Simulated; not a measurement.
# O: where the electrons are, part 2 of 3

Aim: see in O how the density differs from that of free atoms, which states sit where, how the density follows a moved atom, where a hole goes and where an added electron goes. The geometry is as listed and is not relaxed.

DFT PBE, scalar-relativistic, plane waves, PAW. Earlier steps stand in the parts before.

### Step 5. Moving O7 by 0.05 Å

The shift is (0.004, -0.021, -0.045) Å; all periodic copies of the atom move with it.

Input file input.yaml:

```yaml
crystal:
  lattice:
    - [4.0441824888, 0.0, 0.0]
    - [0.0, 4.0441824888, 0.0]
    - [0.0, 0.0, 8.7832658222]
  atoms:
    - { symbol: O, position: [0.55591719, 0.3640279, 0.53067136], spin: 0.56 }
    - { symbol: O, position: [0.44408281, 0.6359721, 0.03067136], spin: 0.56 }
    - { symbol: O, position: [0.8640279, 0.94408281, 0.28067136], spin: 0.56 }
    - { symbol: O, position: [0.1359721, 0.05591719, 0.78067136], spin: 0.56 }
    - { symbol: O, position: [0.6359721, 0.44408281, 0.96932864], spin: 0.56 }
    - { symbol: O, position: [0.3640279, 0.55591719, 0.46932864], spin: 0.56 }
    - { symbol: O, position: [0.9449450431, 0.8589074775, 0.7141624006], spin: 0.56 }
    - { symbol: O, position: [0.05591719, 0.1359721, 0.21932864], spin: 0.56 }
magnetization:
  spin_polarized: true
basis:
  ecutwfc: 420
  fft_grid_basis: typed
kpoints:
  mp_grid: { grid: [6, 6, 4] }
hamiltonian:
  xc: pbe
  pseudopotentials: { kind: paw }
scf:
  occupations: { method: gaussian, width: 0.05 }
output:
  forces: true
  stress: true
  eigenvalues: true
  bader: true
  write_density: true
  volumetric_format: npy
  populations: true
```

The run is started by

```
$ dft run input.yaml --threads 2 --pin off --max-ram 4096MiB --backend cpu --events-out ev --progress --plain --runs-dir out
```

The program printed:

```text
Warning: RAYON_NUM_THREADS=2 ignored (pool sized by the plan → 2); use --threads N
Engine: dft, x86_64-unknown-linux-gnu
Pseudopotentials: kind: paw
Pseudopotential: O, paw, valence charge 6, recommended cutoff 420 eV (normal), O.paw
Functional definition: PBE
  parameter kappa = 0.804
  parameter beta = 0.06672455060314922
  exchange = pbe_x(kappa = kappa, mu = beta*pi^2/3)
  correlation = pbe_c(beta = beta)
Crystal: 8 atoms, lattice volume = 143.654 Å³
Basis set: ecut = 420 eV, 2805 PW (Γ), exchange–correlation on 60×60×120 points (8 copies of the dense FFT grid, shifted against one another)
Bands: 35, of which v1, the nominal top of the filled ones, is band 24 counted from 1 (23 counted from 0)
Symmetry: 1 space group operations
Space group: P1 (ITA 1), of the structure as read, at distance tolerance 5.2e-5 Å
Magnetic group: BNS 1.1 (UNI 1), of the structure as read, at distance tolerance 5.2e-5 Å
k-points: 76 of 144 (time reversal used)
Non-local potential: O, projectors of the file, l = 0: 2, l = 1: 2, l = 2: 1
PAW form: soft (Blöchl's): semilocal exchange-correlation on the pseudo side does not see the compensation charge
PAW one-centre angular grid: O, 110 points (default); XC on 64 Gauss nodes
Initial density: superposition of atomic densities (chi_scale 0.1, normalization cell)
Starting moments: Σ|m| = 4.48 μB on 8 of 8 sites
Initial wavefunctions: pseudopotential atomic-orbital guess
Functional: x = pbe(κ = 0.804, μ = 0.2195149727645171), c = pbe(β = 0.06672455060314922)
SCF iter   1: F=—  HF=-4518.387705 eV  |F-HF|=—  |Δ(HF+E_count)|=         —  Δρ=7.78e-2 (↑7.78e-2 ↓4.48e-2)  dr2=2.25e0  dr2_m=3.89e0  M=7.918 μB ∫|m|=7.926 μB  β_m=1.00  ethr=3.10e-3  ⟨swp⟩=6.1  Hψ=20604  notcnv=0  defer=38
preconditioner: auto → none  [metal: Δε(μ)=0.019 eV  Ē_g=12.966 eV  σ=0.050 eV  W_gap=0.21  n_scr=30 (ndim 8)  ℏωp=19.6 eV  f_vac=0.215  D(μ)=3.42/eV (n_scr^D=16)  sad-step TF]
SCF iter   2: F=—  HF=-4519.061088 eV  |F-HF|=—  |Δ(HF+E_count)|=   6.73e-1  Δρ=2.79e-2 (↑2.79e-2 ↓1.88e-2)  dr2=1.03e0  dr2_m=1.02e-1  M=8.000 μB ∫|m|=8.099 μB  β_m=1.00  ethr=3.10e-3  ⟨swp⟩=2.5  Hψ=10363  notcnv=0  defer=682
preconditioner: auto → Resta (q_TF=auto, 2.273 Å⁻¹)  ε∞=3.2  [insulator: Δε(μ)=0.944 eV  Ē_g=13.150 eV  σ=0.050 eV  W_gap=1.00  n_scr=30 (ndim 8)  ℏωp=19.6 eV  f_vac=0.221  D(μ)=0.00/eV (n_scr^D=0)  ε∞_Penn≈3.2]
spin=Collinear: Resta preconditioning applied to the charge; magnetization (m = ρ↑ − ρ↓) channel mixes plain (no charge-response kernel on spin).
SCF iter   3: F=—  HF=-4519.052039 eV  |F-HF|=—  |Δ(HF+E_count)|=   9.05e-3  Δρ=3.99e-3 (↑3.99e-3 ↓3.83e-3)  dr2=2.92e-2  dr2_m=2.46e-3  M=8.000 μB ∫|m|=8.127 μB  β_m=1.00  ethr=2.15e-3  ⟨swp⟩=2.0  Hψ=8744  notcnv=0  defer=682
SCF iter   4: F=—  HF=-4519.327770 eV  |F-HF|=—  |Δ(HF+E_count)|=   2.76e-1  Δρ=2.38e-3 (↑2.38e-3 ↓2.17e-3)  dr2=1.25e-2  dr2_m=3.46e-4  M=8.000 μB ∫|m|=8.134 μB  β_m=1.00  ethr=6.08e-5  ⟨swp⟩=2.8  Hψ=10369  notcnv=0  defer=684
SCF iter   5: F=—  HF=-4519.479318 eV  |F-HF|=—  |Δ(HF+E_count)|=   1.52e-1  Δρ=7.23e-4 (↑7.23e-4 ↓5.12e-4)  dr2=1.43e-3  dr2_m=8.44e-5  M=8.000 μB ∫|m|=8.136 μB  β_m=0.30  ethr=2.61e-5  ⟨swp⟩=2.0  Hψ=8236  notcnv=0  defer=684
Mixer restart at iter 5: flushing history
spin-set hold released at iteration 5 (site moments contracting): the magnetisation degrees of freedom join the quasi-Newton model from the next iteration; the mixer history was flushed
SCF iter   6: F=—  HF=-4519.555670 eV  |F-HF|=—  |Δ(HF+E_count)|=   7.64e-2  Δρ=5.88e-4 (↑5.88e-4 ↓4.07e-4)  dr2=8.17e-4  dr2_m=1.12e-4  M=8.000 μB ∫|m|=8.138 μB  β_m=0.65  ethr=2.98e-6  ⟨swp⟩=2.0  Hψ=8892  notcnv=0  defer=684
SCF iter   7: F=—  HF=-4519.633108 eV  |F-HF|=—  |Δ(HF+E_count)|=   7.74e-2  Δρ=2.63e-4 (↑1.60e-4 ↓2.63e-4)  dr2=6.64e-5  dr2_m=4.47e-5  M=8.000 μB ∫|m|=8.143 μB  β_m=0.78  ethr=1.70e-6  ⟨swp⟩=2.9  Hψ=10041  notcnv=0  defer=684
SCF iter   8: F=—  HF=-4519.633175 eV  |F-HF|=—  |Δ(HF+E_count)|=   6.69e-5  Δρ=2.17e-4 (↑1.14e-4 ↓2.17e-4)  dr2=1.10e-4  dr2_m=1.13e-5  M=8.000 μB ∫|m|=8.143 μB  β_m=0.78  ethr=1.38e-7  ⟨swp⟩=2.0  Hψ=8280  notcnv=0  defer=684
SCF iter   9: F=—  HF=-4519.633165 eV  |F-HF|=—  |Δ(HF+E_count)|=   9.83e-6  Δρ=9.13e-5 (↑5.24e-5 ↓9.13e-5)  dr2=1.94e-5  dr2_m=2.44e-6  M=8.000 μB ∫|m|=8.143 μB  β_m=0.74  ethr=1.38e-7  ⟨swp⟩=2.0  Hψ=8057  notcnv=0  defer=684
SCF iter  10: F=—  HF=-4519.633165 eV  |F-HF|=—  |Δ(HF+E_count)|=   1.51e-7  Δρ=2.37e-5 (↑9.55e-6 ↓2.37e-5)  dr2=1.23e-6  dr2_m=1.23e-7  M=8.000 μB ∫|m|=8.143 μB  β_m=0.78  ethr=4.04e-8  ⟨swp⟩=2.8  Hψ=8374  notcnv=0  defer=684
SCF iter  11: F=-4519.633165 eV  HF=-4519.633165 eV  |F-HF|=3.15e-8  |Δ(HF+E_count)|=   2.70e-7  Δρ=3.51e-6 (↑2.28e-6 ↓3.51e-6)  dr2=6.44e-8  dr2_m=2.38e-9  M=8.000 μB ∫|m|=8.143 μB  ethr=2.08e-10  ⟨swp⟩=9.1  Hψ=25574  notcnv=0
SCF 1 converged in 11 iterations: F = -4519.633165 eV  dr2 = 6.44e-8
SCF converged after 11 iterations
Magnetization: 8.0000 μB (28.0000 up, 20.0000 down)
Absolute magnetization: 8.1471 μB (∫|ρ↑−ρ↓|, with the PAW one-centre terms)
Spin contamination: 0.0180 ħ² per cell (⟨S²⟩ above its minimum at these occupations)
Per-site moments (μB) at R_I (Å): [(0.5612471549478643, 0.504323321286264), (0.5617130961463207, 0.5043233212862644), (0.5615424081738144, 0.5043233212862641), (0.5833833484461739, 0.517334927403269), (0.5612735187077664, 0.5043233212862644), (0.5618084002499215, 0.504323321286264), (0.5834747417046041, 0.517334927403269), (0.5615394248770648, 0.5043233212862641)]
Free energy (F): -4519.633165 eV
Harris-Foulkes:  -4519.633165 eV  (|F-HF|=3.15e-8)
Internal energy: -4519.633165 eV  (E = F + TS)
E sigma→0 (E₀):  -4519.633165 eV
Fermi energy:    -0.604178 eV
--- Per-component energies (eV) ---
  E_band       = -514.915586
  E_kinetic    = 1363.639812
  E_local      = -4072.115776  (includes V_loc(G=0)·N_el)
  E_nonlocal   = 391.191481
  E_hartree    = 1405.643426
  E_xc         = -572.862706
  E_vxc        = -729.143807  (∫ρ·V_xc dr)
  E_paw        = -1258.912211  (= ΣΔE_a)
  E_vpaw       = -279.789402  (= ΣTr[D̂ρ^β])
  E_aug_tail   = 0.018624  (compensation charges beyond the density's cutoff)
  E_ewald      = -1776.235815
  E_smearing   = -0.000000  (= −TS)
  E_closure    = -0.000000  (closes the sum)
  Σ components = -4519.633165   (vs F -4519.633165, Δ=0.00e0)
--- Forces (eV/Å), atoms counted from 1 ---
  atom   1  O     -0.22349333     0.23667919    -0.16167513
  atom   2  O      0.22012814    -0.23642188    -0.15814219
  atom   3  O      0.23892962     0.22101328    -0.16017604
  atom   4  O     -1.40375308    -1.43054610    -1.05206866
  atom   5  O     -0.23650886     0.22147490     0.15330679
  atom   6  O      0.24252529    -0.22506257     0.15015656
  atom   7  O      1.38331173     1.45158834     1.06893568
  atom   8  O     -0.22096165    -0.23897910     0.15964600
  max |Σ_I F_I| component: 2.54e-4 eV/Å
--- Stress (GPa, compression-positive) ---
       -0.580203      -1.051432      -0.769895
       -1.051432      -0.657740      -0.776736
       -0.769896      -0.776738       0.438444
  P = ⅓ Tr σ = -0.2665 GPa (-2.665 kbar)
--- Band table (eV; the first three rows and the last of 152) ---
  k-point 0 ↑: bands = ["-27.3155", "-27.2676", "-27.2253", "-26.6466", "-15.5171", "-15.2717", "-15.2665", "-15.2440", "-8.6777", "-8.5312", "-8.5230", "-8.2413", "-7.9635", "-7.9378", "-7.9165", "-7.8170", "-7.7166", "-7.7003", "-7.5937", "-7.5361", "-2.1194", "-2.0994", "-1.9096", "-1.8559", "-1.5600", "-1.5324", "-1.4419", "-1.2522", "5.7067", "6.7006", "6.8868", "7.9745", "8.6147", "9.0948", "9.2476"]
  k-point 1 ↑: bands = ["-27.3144", "-27.2700", "-27.2241", "-26.6466", "-15.5169", "-15.2709", "-15.2646", "-15.2469", "-8.6657", "-8.5815", "-8.4619", "-8.2840", "-7.9461", "-7.9344", "-7.9056", "-7.8121", "-7.7343", "-7.7109", "-7.5902", "-7.5309", "-2.1140", "-2.0680", "-1.9374", "-1.8547", "-1.6009", "-1.5529", "-1.3878", "-1.2578", "5.7914", "6.3785", "7.1898", "7.9326", "8.5704", "8.9207", "9.5313"]
  k-point 2 ↑: bands = ["-27.3131", "-27.2724", "-27.2230", "-26.6466", "-15.5167", "-15.2706", "-15.2608", "-15.2512", "-8.6433", "-8.6166", "-8.4042", "-8.3446", "-7.9447", "-7.9301", "-7.8802", "-7.7838", "-7.7790", "-7.7195", "-7.5852", "-7.5264", "-2.1070", "-2.0242", "-1.9566", "-1.8819", "-1.6239", "-1.5639", "-1.3503", "-1.2656", "6.0113", "6.0503", "7.3892", "7.8688", "8.5199", "8.8424", "9.8568"]
  k-point 75 ↓: bands = ["-26.0493", "-26.0486", "-26.0476", "-25.4019", "-13.8192", "-13.5728", "-13.5723", "-13.5718", "-7.1776", "-7.1758", "-7.1714", "-7.1410", "-6.4311", "-6.4251", "-6.3854", "-6.3139", "-6.0774", "-6.0725", "-5.9481", "-5.8687", "0.4914", "0.6125", "0.7023", "0.7033", "0.9052", "1.0472", "1.0784", "1.0802", "8.1047", "8.7093", "8.7133", "8.7309", "9.2881", "9.3169", "9.3498"]
--- Löwdin populations: 8 sites ---
  site symbol       q [e]    m [muB]
     0      O      5.9504     0.9953
     1      O      5.9500     0.9959
     2      O      5.9502     0.9957
     3      O      5.9554     0.9963
     4      O      5.9503     0.9954
     5      O      5.9499     0.9960
     6      O      5.9553     0.9964
     7      O      5.9502     0.9957
  spilling = 0.008087 (of n_electrons = 48.000000)
--- Bader charges: 8 sites ---
  site symbol  charge [e]  shift [e]    m [muB]
     0      O     -0.0003     0.0000     0.9991
     1      O      0.0002     0.0000     1.0001
     2      O      0.0000     0.0000     1.0000
     3      O      0.0000     0.0000     1.0005
     4      O     -0.0002     0.0000     0.9994
     5      O      0.0003     0.0000     1.0002
     6      O      0.0001     0.0000     1.0007
     7      O      0.0000     0.0000     1.0000
  estimated error of the sums over rays = 3.7e-5 e
```

Run time: 3.2 min. Hardware: 2 threads of Intel Xeon at 2.50GHz (Skylake/Cascade Lake), shared host; peak memory 0.74 GiB.

Change of the density less the rigid motion of the neutral atom's own density.

About 0.04 e is rearranged in the cell. 

The force on it changes by 1.25 eV/Å along the move, against it: a stiffness of about 25 eV/Å² for this sublattice shift.

(Continued in part 3 of 3.)
